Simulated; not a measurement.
# Ca: single points about a listed cell, part 2 of 2

A set of self-consistent runs on Ca under further strains and shifts, swapped elements, distortions that keep the symmetry, to map its energy surface near the listed cell.

DFT PBE, scalar-relativistic, plane waves, PAW.

## 7. A further run, with the input changed

File input.yaml:

```yaml
crystal:
  lattice:
    - [0.0, 3.0735774202, 3.0735774202]
    - [3.0735774202, 0.0, 3.0735774202]
    - [3.0735774202, 3.0735774202, 0.0]
  atoms:
    - { symbol: Sr, position: [0.0, 0.0, 0.0] }
basis:
  ecutwfc: 420
kpoints:
  mp_grid: { grid: [12, 12, 12] }
hamiltonian:
  xc: pbe
scf:
  occupations: { method: fermi_dirac, width: 0.3 }
  n_extra_bands: 0
  max_iter: 60
output:
  forces: true
  eigenvalues: true
  stress: true
```

Command:

```sh
dft run input.yaml --threads 1 --pin off --max-ram 1331MiB --backend cpu --events-out ev --progress --plain --runs-dir out
```

What it wrote:

```text
Error: inconsistent input (scf.n_extra_bands, scf.occupations.method): n_bands = 5 leaves no empty band above the 5 bands per channel that the deck's 10 electrons occupy, and the occupations search for the Fermi level (a smearing at a finite width, or tetrahedra): a level found among occupied bands alone can fill a metal as an insulator; raise scf.n_extra_bands until at least 6 bands are solved (omitted, it auto-derives to 10) (see scf.n_extra_bands in the input reference)
```

Run time: 0.23 s. Hardware: 1 thread, shared host; peak memory 0.08 GiB.

## 8. Reading the log

The run ended at the input check. Its message: «inconsistent input (scf.n_extra_bands, scf.occupations.method): n_bands = 5 leaves no empty band above the 5 bands per channel that the deck's 10 electrons occupy ...»

The suspect setting: scf.occupations.method is fermi_dirac; scf.occupations.width is 0.3; scf.n_extra_bands is 0. The band count leaves no room above the highest filled state.


## 9. A change within the space group

What differs from the listed cell: strain xx, yy, zz, yz, xz, xy = -1.6, -1.6, -1.6, +0.0, +0.0, +0.0 %.

File input.yaml:

```yaml
crystal:
  lattice:
    - [0.0, 2.750414886, 2.750414886]
    - [2.750414886, 0.0, 2.750414886]
    - [2.750414886, 2.750414886, 0.0]
  atoms:
    - { symbol: Ca, position: [0.0, 0.0, 0.0] }
basis:
  ecutwfc: 420
kpoints:
  mp_grid: { grid: [14, 14, 14] }
hamiltonian:
  xc: pbe
scf:
  occupations: { method: gaussian, width: 0.1 }
output:
  forces: true
  stress: true
  eigenvalues: true
```

Command:

```sh
dft run input.yaml --threads 1 --pin off --max-ram 1331MiB --backend cpu --events-out ev --progress --plain --runs-dir out
```

What it wrote, shortened:

```text
Warning: RAYON_NUM_THREADS=1 ignored (pool sized by the plan → 1); use --threads N
[...]
Pseudopotentials: kind: paw
Pseudopotential: Ca, paw, valence charge 10, recommended cutoff 420 eV (normal), Ca.paw
Functional definition: PBE
[...]
Crystal: 1 atoms, lattice volume = 41.613 Å³
Basis set: ecut = 420 eV, 869 PW (Γ), exchange–correlation on 54×54×54 points (8 copies of the dense FFT grid, shifted against one another)
Bands: 9, of which v1, the nominal top of the filled ones, is band 5 counted from 1 (4 counted from 0)
Symmetry: 48 space group operations
Space group: Fm-3m (ITA 225), of the structure as read, at distance tolerance 3.5e-5 Å
k-points: 104 of 2744
[...]
SCF iter   1: F=—  HF=-1816.863253 eV  |F-HF|=—  |Δ(HF+E_count)|=         —  Δρ=8.21e-4  dr2=3.11e-4  ethr=1.77e-3  ⟨swp⟩=5.8  Hψ=7586  notcnv=0
[...]
SCF iter   6: F=-1816.863360 eV  HF=-1816.863360 eV  |F-HF|=1.80e-8  |Δ(HF+E_count)|=   8.06e-8  Δρ=5.75e-6  dr2=2.26e-8  ethr=1.00e-9  ⟨swp⟩=4.9  Hψ=4684  notcnv=0
[...]
SCF converged after 6 iterations
Free energy (F): -1816.863360 eV
[...]
E sigma→0 (E₀):  -1816.859847 eV
Entropy (-TS):   -0.007026 eV (-7.026 meV/atom)
Fermi energy:    5.034927 eV
[...]
--- Forces (eV/Å), atoms counted from 1 ---
  atom   1  Ca    -0.00000000     0.00000000     0.00000000
[...]
--- Stress (GPa, compression-positive) ---
        0.243953      -0.000000      -0.000000
       -0.000000       0.243953      -0.000000
       -0.000000       0.000000       0.243953
  P = ⅓ Tr σ = 0.2440 GPa (2.440 kbar)
--- Band table (eV; the first three rows and the last of 104) ---
  k-point 0: bands = ["-36.9557", "-17.8700", "-17.8700", "-17.8700", "0.9954", "7.3949", "7.3949", "7.3949", "8.4800"]
[...]
```

It took 6.1 s on 1 thread of an x86-64 CPU, shared host; peak memory 0.33 GiB.

## 10. A change within the space group

Against the listed cell: strain xx, yy, zz, yz, xz, xy = +2.4, +2.4, +2.4, +0.0, +0.0, +0.0 %.

File input.yaml:

```yaml
crystal:
  lattice:
    - [0.0, 2.860338714, 2.860338714]
    - [2.860338714, 0.0, 2.860338714]
    - [2.860338714, 2.860338714, 0.0]
  atoms:
    - { symbol: Ca, position: [0.0, 0.0, 0.0] }
basis:
  ecutwfc: 420
kpoints:
  mp_grid: { grid: [14, 14, 14] }
hamiltonian:
  xc: pbe
scf:
  occupations: { method: gaussian, width: 0.1 }
output:
  forces: true
  stress: true
  eigenvalues: true
  populations: true
```

Command:

```sh
dft run input.yaml --threads 1 --pin off --max-ram 1331MiB --backend cpu --events-out ev --progress --plain --runs-dir out
```

What it wrote, shortened:

```text
Warning: RAYON_NUM_THREADS=1 ignored (pool sized by the plan → 1); use --threads N
[...]
Pseudopotentials: kind: paw
Pseudopotential: Ca, paw, valence charge 10, recommended cutoff 420 eV (normal), Ca.paw
Functional definition: PBE
[...]
Crystal: 1 atoms, lattice volume = 46.804 Å³
Basis set: ecut = 420 eV, 941 PW (Γ), exchange–correlation on 60×60×60 points (8 copies of the dense FFT grid, shifted against one another)
Bands: 9, of which v1, the nominal top of the filled ones, is band 5 counted from 1 (4 counted from 0)
Symmetry: 48 space group operations
Space group: Fm-3m (ITA 225), of the structure as read, at distance tolerance 3.6e-5 Å
k-points: 104 of 2744
[...]
SCF iter   1: F=—  HF=-1816.840167 eV  |F-HF|=—  |Δ(HF+E_count)|=         —  Δρ=9.38e-4  dr2=7.21e-4  ethr=1.77e-3  ⟨swp⟩=5.7  Hψ=7540  notcnv=0
[...]
SCF iter   6: F=-1816.840336 eV  HF=-1816.840336 eV  |F-HF|=1.85e-8  |Δ(HF+E_count)|=   1.13e-7  Δρ=5.37e-6  dr2=3.22e-8  ethr=1.00e-9  ⟨swp⟩=4.9  Hψ=4646  notcnv=0
[...]
SCF converged after 6 iterations
Free energy (F): -1816.840336 eV
[...]
E sigma→0 (E₀):  -1816.836966 eV
Entropy (-TS):   -0.006740 eV (-6.740 meV/atom)
Fermi energy:    4.253610 eV
[...]
--- Forces (eV/Å), atoms counted from 1 ---
  atom   1  Ca     0.00000000    -0.00000000    -0.00000000
[...]
--- Stress (GPa, compression-positive) ---
       -1.511149       0.000000       0.000000
        0.000000      -1.511149       0.000000
        0.000000      -0.000000      -1.511149
  P = ⅓ Tr σ = -1.5111 GPa (-15.111 kbar)
--- Band table (eV; the first three rows and the last of 104) ---
  k-point 0: bands = ["-38.0206", "-18.9454", "-18.9454", "-18.9454", "0.4191", "6.4457", "6.4457", "6.4457", "7.3874"]
[...]
--- Löwdin populations: 1 site ---
  site symbol       q [e]
     0     Ca      9.4915
  spilling = 0.050846 (of n_electrons = 10.000000)
```

Wall time 7.2 s (1 thread of an x86-64 CPU, shared host); peak memory 0.35 GiB.

Site by site:

| atom | Löwdin electrons |
| --- | --- |
| Ca1 | 9.49 |

The Löwdin counts miss 0.51 of the 10 electrons, which the atomic orbitals do not span, so they are no charges.

## 11. Changed: xc_grid 2, dr2_threshold 1.0e-06

Changes to input.yaml since step 10:

```diff
@@ -9,2 +9,3 @@
   ecutwfc: 420
+  xc_grid: 2
 kpoints:
@@ -15,6 +16,6 @@
   occupations: { method: gaussian, width: 0.1 }
+  convergence: { dr2_threshold: 1.0e-06 }
 output:
   forces: true
+  eigenvalues: true
   stress: true
-  eigenvalues: true
-  populations: true
```

Command:

```sh
dft run input.yaml --threads 1 --pin off --max-ram 1331MiB --backend cpu --events-out ev --progress --plain --runs-dir out
```

What it wrote, shortened:

```text
Warning: scf.convergence.dr2_threshold = 1e-6 eV is looser than this run's default, which is 1e-7 eV or tighter. The error in the forces grows as the threshold's square root, so leave the key out unless less accurate forces are enough
Warning: output.stress: scf.convergence.dr2_threshold = 1e-6 eV is looser than the 1e-10 eV advised for a printed stress (1e-10 eV for each atom of the cell: 1). What an SCF threshold leaves in a stress goes as its square root, and in the free energy as the threshold itself, and one [...]
Warning: RAYON_NUM_THREADS=1 ignored (pool sized by the plan → 1); use --threads N
[...]
Pseudopotentials: kind: paw
Pseudopotential: Ca, paw, valence charge 10, recommended cutoff 420 eV (normal), Ca.paw
Functional definition: PBE
[...]
Crystal: 1 atoms, lattice volume = 46.804 Å³
Basis set: ecut = 420 eV, 941 PW (Γ), exchange–correlation on 60×60×60 points (8 copies of the dense FFT grid, shifted against one another)
Bands: 9, of which v1, the nominal top of the filled ones, is band 5 counted from 1 (4 counted from 0)
Symmetry: 48 space group operations
Space group: Fm-3m (ITA 225), of the structure as read, at distance tolerance 3.6e-5 Å
k-points: 104 of 2744
[...]
SCF iter   1: F=—  HF=-1816.840167 eV  |F-HF|=—  |Δ(HF+E_count)|=         —  Δρ=9.38e-4  dr2=7.21e-4  ethr=1.77e-3  ⟨swp⟩=5.7  Hψ=7540  notcnv=0
[...]
SCF iter   6: F=-1816.840336 eV  HF=-1816.840336 eV  |F-HF|=1.85e-8  |Δ(HF+E_count)|=   1.13e-7  Δρ=5.37e-6  dr2=3.22e-8  ethr=3.30e-9  ⟨swp⟩=1.7  Hψ=2859  notcnv=0
[...]
SCF converged after 6 iterations
Free energy (F): -1816.840336 eV
[...]
E sigma→0 (E₀):  -1816.836966 eV
Entropy (-TS):   -0.006740 eV (-6.740 meV/atom)
Fermi energy:    4.253610 eV
[...]
--- Forces (eV/Å), atoms counted from 1 ---
  atom   1  Ca     0.00000000    -0.00000000     0.00000000
[...]
--- Stress (GPa, compression-positive) ---
       -1.511137      -0.000000      -0.000000
        0.000000      -1.511137       0.000000
       -0.000000      -0.000000      -1.511137
  P = ⅓ Tr σ = -1.5111 GPa (-15.111 kbar)
--- Band table (eV; the first three rows and the last of 104) ---
  k-point 0: bands = ["-38.0206", "-18.9454", "-18.9454", "-18.9454", "0.4191", "6.4457", "6.4457", "6.4457", "7.3874"]
[...]
```

Wall time 6.9 s (1 thread of an x86-64 CPU, shared host); peak memory 0.34 GiB.

| run | ending | energy change | pressure (GPa) | gap (eV) | force (eV/Å) | cycles | time |
| --- | --- | --- | --- | --- | --- | --- | --- |
| step 10 | converged | 0 | -1.5 | 0.00 | 0.00 | 6 | 7.2 s |
| variant | converged | 0.0 meV/atom | -1.5 | 0.00 | 0.00 | 6 | 6.9 s |

Energy and cycle count are those of the reference, so the change (convergence setting) left the result and the number of cycles as they were.

## 12. All points side by side

What follows sums up all 2 parts.

| step | case | energy (meV/atom) | pressure (GPa) | largest force (eV/Å) | gap on the mesh (eV) |
| --- | --- | --- | --- | --- | --- |
| 2 | a distortion that keeps the symmetry | +0.0 | -0.8 | 0.00 | 0.00 |
| 3 | a change within the space group | -3.5 | -0.4 | 0.00 | 0.00 |
| 6 | substitution of an element, cell strained: Ca → Sr | n/a | -0.6 | 0.00 | 0.00 |
| 9 | a change within the space group | -4.5 | 0.2 | 0.00 | 0.00 |
| 10 | a change within the space group | +18.4 | -1.5 | 0.00 | 0.00 |

Energies are counted from step 2, with the smearing taken to zero. Other atoms or functionals have another zero of energy (n/a). A gap of 0.00 means none on the mesh at this level.

**Reading.** The distorted cells of the listed formula and level show no gap on the mesh.
